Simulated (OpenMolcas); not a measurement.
# W³⁺ among point charges: CASSCF levels and susceptibility, part 2 of 2

Aim: the splitting of the states of W³⁺ in the field of 6 point charges, its lowest levels with spin-orbit coupling and its magnetic susceptibility.

OpenMolcas 26.06; ANO-RCC-VTZP, DKH2, active space 3 electrons in 5 orbitals (5d), orbitals: per spin and parity. Surroundings: 6 point charges of -1.7 e arranged as a trigonal prism (D3h), 2.08 Å from the ion, with a polar angle of 41.7° against the regular 49.1°. The active orbitals were held to one l.

## (5) RASSI: spin-orbit coupling between the states

a.inp

```
&RASSI
NrOfJobIphs=2 10 40
1 2 3 4 5 6 7 8 9 10
1 2 3 4 5 6 7 8 9 10 11 12 13 14 15 16 17 18 19 20 21 22 23 24 25 26 27
28 29 30 31 32 33 34 35 36 37 38 39 40
IphNames
JOB001
JOB002
EJob
SpinOrbit
DIPRint=1.0
SOCoupling=1000.0
Subsets=2
Property=9
'ANGMOM' 1 'ANGMOM' 2 'ANGMOM' 3 'MLTPL  1' 1 'MLTPL  1' 2 'MLTPL  1' 3
'AMFI' 1 'AMFI' 2 'AMFI' 3
SOProperty=3
'ANGMOM' 1 'ANGMOM' 2 'ANGMOM' 3
```

What it wrote:

```text
SPIN-FREE ENERGIES:
  (Shifted by EMIN (a.u.) =     -16133.5618518699)

 SF State       Relative EMIN(au)   Rel lowest level(eV)    D:o, cm**(-1)      L_eff

     1             0.0000000000        0.0000000000              0.0000         2.8
     2             0.0219408139        0.5970399604           4815.4520         2.5
     3             0.0219408139        0.5970399604           4815.4520         2.5
    11             0.0227124158        0.6180363188           4984.7991         3.0
    12             0.0227124158        0.6180363188           4984.7991         3.0
    13             0.0530678120        1.4440487282          11647.0385         4.5
    14             0.0530678120        1.4440487282          11647.0385         4.5
    15             0.0671159154        1.8263170975          14730.2408         5.0
    16             0.0671159154        1.8263170975          14730.2408         5.0
    17             0.0707494293        1.9251900473          15527.7049         2.8
    18             0.0774984103        2.1088391750          17008.9350         4.0
    19             0.0774984103        2.1088391750          17008.9350         4.0
    20             0.0775638781        2.1106206450          17023.3035         2.5
    21             0.0794194066        2.1611121474          17430.5450         2.0
    22             0.0794194066        2.1611121474          17430.5450         2.0
     4             0.0968098932        2.6343313962          21247.3156         3.0
     5             0.0968098932        2.6343313962          21247.3156         3.0
    23             0.1009397206        2.7467097239          22153.7080         3.7
    24             0.1009397206        2.7467097239          22153.7080         3.7
     6             0.1033701961        2.8128463325          22687.1357         3.0
     7             0.1033701961        2.8128463325          22687.1357         3.0
     8             0.1236211432        3.3639026749          27131.7048         1.9
     9             0.1236211436        3.3639026877          27131.7049         1.9
    25             0.1586634111        4.3174513636          34822.5937         4.3
    26             0.1586634111        4.3174513636          34822.5937         4.3
    27             0.1627587572        4.4288914079          35721.4182         4.6
    28             0.1627587572        4.4288914079          35721.4182         4.6
    29             0.1669784837        4.5437160144          36647.5412         3.8
    30             0.1669784837        4.5437160144          36647.5412         3.8
    31             0.1685730775        4.5871071235          36997.5141         4.5
    32             0.1685730775        4.5871071235          36997.5141         4.5
    33             0.1721090448        4.6833256934          37773.5692         3.5
    34             0.1721090448        4.6833256934          37773.5692         3.5
    35             0.1782794314        4.8512304685          39127.8125         3.2
    36             0.1801899502        4.9032183321          39547.1229         2.6
    37             0.1801899502        4.9032183321          39547.1229         2.6
    38             0.1869763362        5.0878853026          41036.5625         3.6
    39             0.1950770460        5.3083168478          42814.4628         3.5
    40             0.1950770460        5.3083168478          42814.4628         3.5
    41             0.2371777227        6.4539346217          52054.4933         3.0
Eigenvalues of complex Hamiltonian:
   -----------------------------------
  (Shifted by EMIN (a.u.) =     -16133.5618518699)

 SO State       Relative EMIN(au)   Rel lowest level(eV)    D:o, cm**(-1)     J-value

     1            -0.0173702076        0.0000000000              0.0000         2.0
     2            -0.0173702076        0.0000000000              0.0000         2.0
     3            -0.0079342878        0.2567644589           2070.9450         2.3
     4            -0.0079342878        0.2567644589           2070.9450         2.3
     5             0.0034309257        0.5660276717           4565.3211         2.4
     6             0.0034309257        0.5660276717           4565.3211         2.4
     7             0.0095845319        0.7334758279           5915.8815         2.5
     8             0.0095845319        0.7334758279           5915.8815         2.5
     9             0.0208291348        1.0394570612           8383.7866         3.2
    10             0.0208291348        1.0394570612           8383.7866         3.2
    11             0.0227161820        1.0908062309           8797.9456         3.6
    12             0.0227161820        1.0908062309           8797.9456         3.6
    13             0.0325312631        1.3578881937          10952.1069         2.5
    14             0.0325312631        1.3578881937          10952.1069         2.5
    15             0.0337132900        1.3900527834          11211.5318         2.4
    16             0.0337132900        1.3900527834          11211.5318         2.4
    17             0.0372691643        1.4868130538          11991.9560         1.9
    18             0.0372691643        1.4868130538          11991.9560         1.9
    19             0.0408370914        1.5839012966          12775.0255         2.3
    20             0.0408370914        1.5839012966          12775.0255         2.3
    21             0.0552501827        1.9761014900          15938.3334         2.3
    22             0.0552501827        1.9761014900          15938.3334         2.3
    23             0.0687190015        2.3426067212          18894.3974         1.2
    24             0.0687190015        2.3426067212          18894.3974         1.2
    25             0.0722145429        2.4377252463          19661.5801         2.6
    26             0.0722145429        2.4377252463          19661.5801         2.6
    27             0.0733795381        2.4694263807          19917.2670         2.4
    28             0.0733795381        2.4694263807          19917.2670         2.4
    29             0.0739112909        2.4838961125          20033.9732         1.9
    30             0.0739112909        2.4838961125          20033.9732         1.9
    31             0.0770005319        2.5679586422          20711.9833         3.2
    32             0.0770005319        2.5679586422          20711.9833         3.2
    33             0.0817541515        2.6973112229          21755.2822         2.6
    34             0.0817541515        2.6973112229          21755.2822         2.6
    35             0.0825180635        2.7180983250          21922.9415         2.1
    36             0.0825180635        2.7180983250          21922.9415         2.1
    37             0.0860890983        2.8152711332          22706.6930         2.9
    38             0.0860890983        2.8152711332          22706.6930         2.9
    39             0.0898066403        2.9164306054          23522.5992         3.4
    40             0.0898066403        2.9164306054          23522.5992         3.4
    41             0.0905807541        2.9374953142          23692.4975         2.3
Weights of the five most important spin-orbit-free states for each spin-orbit state.

 SO State  Total energy (au)           Spin-free states, spin, and weights
 -------------------------------------------------------------------------------------------------------
    1        -0.017370       1 1.5  0.6564    3 1.5  0.1248    2 1.5  0.1248   17 0.5  0.0487   22 0.5  0.0169
    2        -0.017370       1 1.5  0.6564    3 1.5  0.1248    2 1.5  0.1248   17 0.5  0.0487   22 0.5  0.0169
    3        -0.007934       1 1.5  0.8044    2 1.5  0.0804    3 1.5  0.0804   22 0.5  0.0098   21 0.5  0.0098
    4        -0.007934       1 1.5  0.8044    2 1.5  0.0804    3 1.5  0.0804   22 0.5  0.0098   21 0.5  0.0098
    5         0.003431      12 0.5  0.3813   11 0.5  0.3813    2 1.5  0.1066    3 1.5  0.1066   18 0.5  0.0100
    6         0.003431      12 0.5  0.3813   11 0.5  0.3813    2 1.5  0.1066    3 1.5  0.1066   18 0.5  0.0100
    7         0.009585       3 1.5  0.4316    2 1.5  0.4316   20 0.5  0.0503   21 0.5  0.0280   22 0.5  0.0280
    8         0.009585       3 1.5  0.4316    2 1.5  0.4316   20 0.5  0.0503   21 0.5  0.0280   22 0.5  0.0280
    9         0.020829       2 1.5  0.3272    3 1.5  0.3272    1 1.5  0.1552   11 0.5  0.0703   12 0.5  0.0703
   10         0.020829       2 1.5  0.3272    3 1.5  0.3272    1 1.5  0.1552   11 0.5  0.0703   12 0.5  0.0703
   11         0.022716       3 1.5  0.3306    2 1.5  0.3306    1 1.5  0.2595   22 0.5  0.0182   21 0.5  0.0182
   12         0.022716       3 1.5  0.3306    2 1.5  0.3306    1 1.5  0.2595   22 0.5  0.0182   21 0.5  0.0182
```

These steps took 20 s in all on 1 thread of Arm Neoverse V2, shared host.

Spin-free states, with their symmetry labels:

```
  state  degeneracy  E (cm-1)  free-ion L (%)
    4A2           1         0          F (87)
     4E           2      4815          F (66)
     2E           2      4985          D (39)
     2E           2     11647          H (53)
     2E           2     14730         H (100)
    2A1           1     15528          D (64)
doublet           2     17009          G (54)
    2A2           1     17023          P (59)
     2E           2     17431          D (53)
quartet           2     21247         F (100)
     2E           2     22154          G (49)
     4E           2     22687         F (100)
     4E           2     27132          P (66)
     2E           2     34823          G (57)
doublet           2     35721          H (61)
     2E           2     36648          G (33)
     2E           2     36998          G (53)
     2E           2     37774          D (49)
    2A1           1     39128          G (56)
     2E           2     39547          D (47)
    2A2           1     41037          H (46)
doublet           2     42814          F (74)
     2E           2     52054          D (74)
    4A2           1     53682          P (87)
```

With spin-orbit coupling:

| E (cm-1) | Degeneracy | Label | 2S+1 | g |
| --- | --- | --- | --- | --- |
| 0.0 | 2 | E1/2 | 4 | 1.29 1.29 1.76 |
| 2071 | 2 | E3/2 | 4 | 0.00 0.00 5.60 |
| 4565 | 2 | E1/2 | 2 | 0.00 0.00 6.39 |
| 5916 | 2 | E1/2 | 4 | 2.28 2.41 2.41 |
| 8384 | 2 | E3/2 | 4 | 0.00 0.00 3.99 |
| 8798 | 2 | E1/2 | 4 | 1.86 4.93 4.93 |
| 10952 | 2 | E3/2 | 2 | 0.00 0.00 2.36 |
| 11212 | 2 | E1/2 | 4 | 0.00 0.00 7.53 |
| 11992 | 2 | E3/2 | 2 | 0.00 0.00 9.31 |
| 12775 | 2 | E1/2 | 2 | 0.00 0.00 6.63 |
| 15938 | 2 | E1/2 | 2 | 1.26 2.01 2.01 |
| 18894 | 2 | E3/2 | 4 | 0.00 0.00 0.51 |
| 19662 | 2 | E3/2 | 2 | 0.00 0.00 8.81 |
| 19917 | 2 | E1/2 | 2 | 0.77 1.93 1.93 |
| 20034 | 2 | E1/2 | 2 | 0.00 0.00 12.00 |
| 20712 | 2 | E1/2 | 2 | 0.00 0.00 7.60 |
| 21755 | 2 | E1/2 | 2 | 0.00 0.00 4.53 |
| 21923 | 2 | E1/2 | 4 | 0.00 0.00 4.18 |
| 22707 | 2 | E1/2 | 2 | 1.56 1.56 1.61 |
| 23523 | 2 | E3/2 | 2 | 0.00 0.00 3.98 |
| 23692 | 2 | E1/2 | 4 | 0.09 0.09 1.57 |
| 25177 | 2 | E1/2 | 4 | 0.00 0.00 8.28 |
| 25371 | 2 | E3/2 | 4 | 0.00 0.00 2.01 |
| 26097 | 2 | E3/2 | 2 | 0.00 0.00 3.83 |

The table of states holds 24 of 29 computed; the rest, higher up, is left out. Labels of spin-orbit levels are those of the rotation subgroup (D3 for D3h). Principal g values are given for doublets only; a zero marks a field direction without first-order Zeeman splitting.

Powder χT (cm³ K/mol): 0.20 at 2 K, 0.20 at 5 K, 0.20 at 10 K, 0.21 at 20 K, 0.21 at 50 K, 0.22 at 100 K, 0.23 at 150 K, 0.24 at 200 K, 0.25 at 250 K, 0.26 at 300 K.

Orbitals of the lowest block (energies include the constant potential of the surroundings):

```
shell     space  energy (hartree)  mean occupation  ⟨r²⟩ (bohr²)
   1s  inactive        -2562.1119            2.000      0.000431
   2s  inactive         -446.4556            2.000       0.00704
   2p  inactive         -391.7951            6.000       0.00582
   3s  inactive         -103.9570            2.000        0.0460
   3p  inactive          -87.3680            6.000        0.0466
   3d  inactive          -67.4944           10.000        0.0390
   4s  inactive          -21.4390            2.000         0.229
   4p  inactive          -15.8682            6.000         0.259
   4d  inactive           -8.5179           10.000         0.304
   4f  inactive           -0.3356           14.000         0.452
   5s  inactive           -1.9235            2.000          1.31
   5p  inactive           -0.4163            6.000          1.72
   5d      RAS2                              3.000          3.78
```

## (6) Outcome

The summary covers parts 1 to 2.

| quantity | value |
| --- | --- |
| method | CASSCF |
| spin-free ground state | 4A2, 1-fold in its orbital part |
| first state of the same spin within the active space | 4E at 4820 cm⁻¹ |
| lowest level | 2-fold E1/2, g = 1.29, 1.29, 1.76 |
| next level | 2070.9 cm⁻¹ |
| χT at 300 K | 0.26 cm³ K/mol |
| effective moment at 300 K | 1.45 μB |

What this shows: The spin-free ground state (4A2) comes to 87 % from free-ion F terms and keeps the highest spin of the shell. χT at 300 K is 0.26, against 1.88 cm³ K/mol for the spin alone, so spin-orbit coupling lowers it. The field of point charges can differ much from that of real complexes. This is an electrostatic model: the charges have no orbitals.
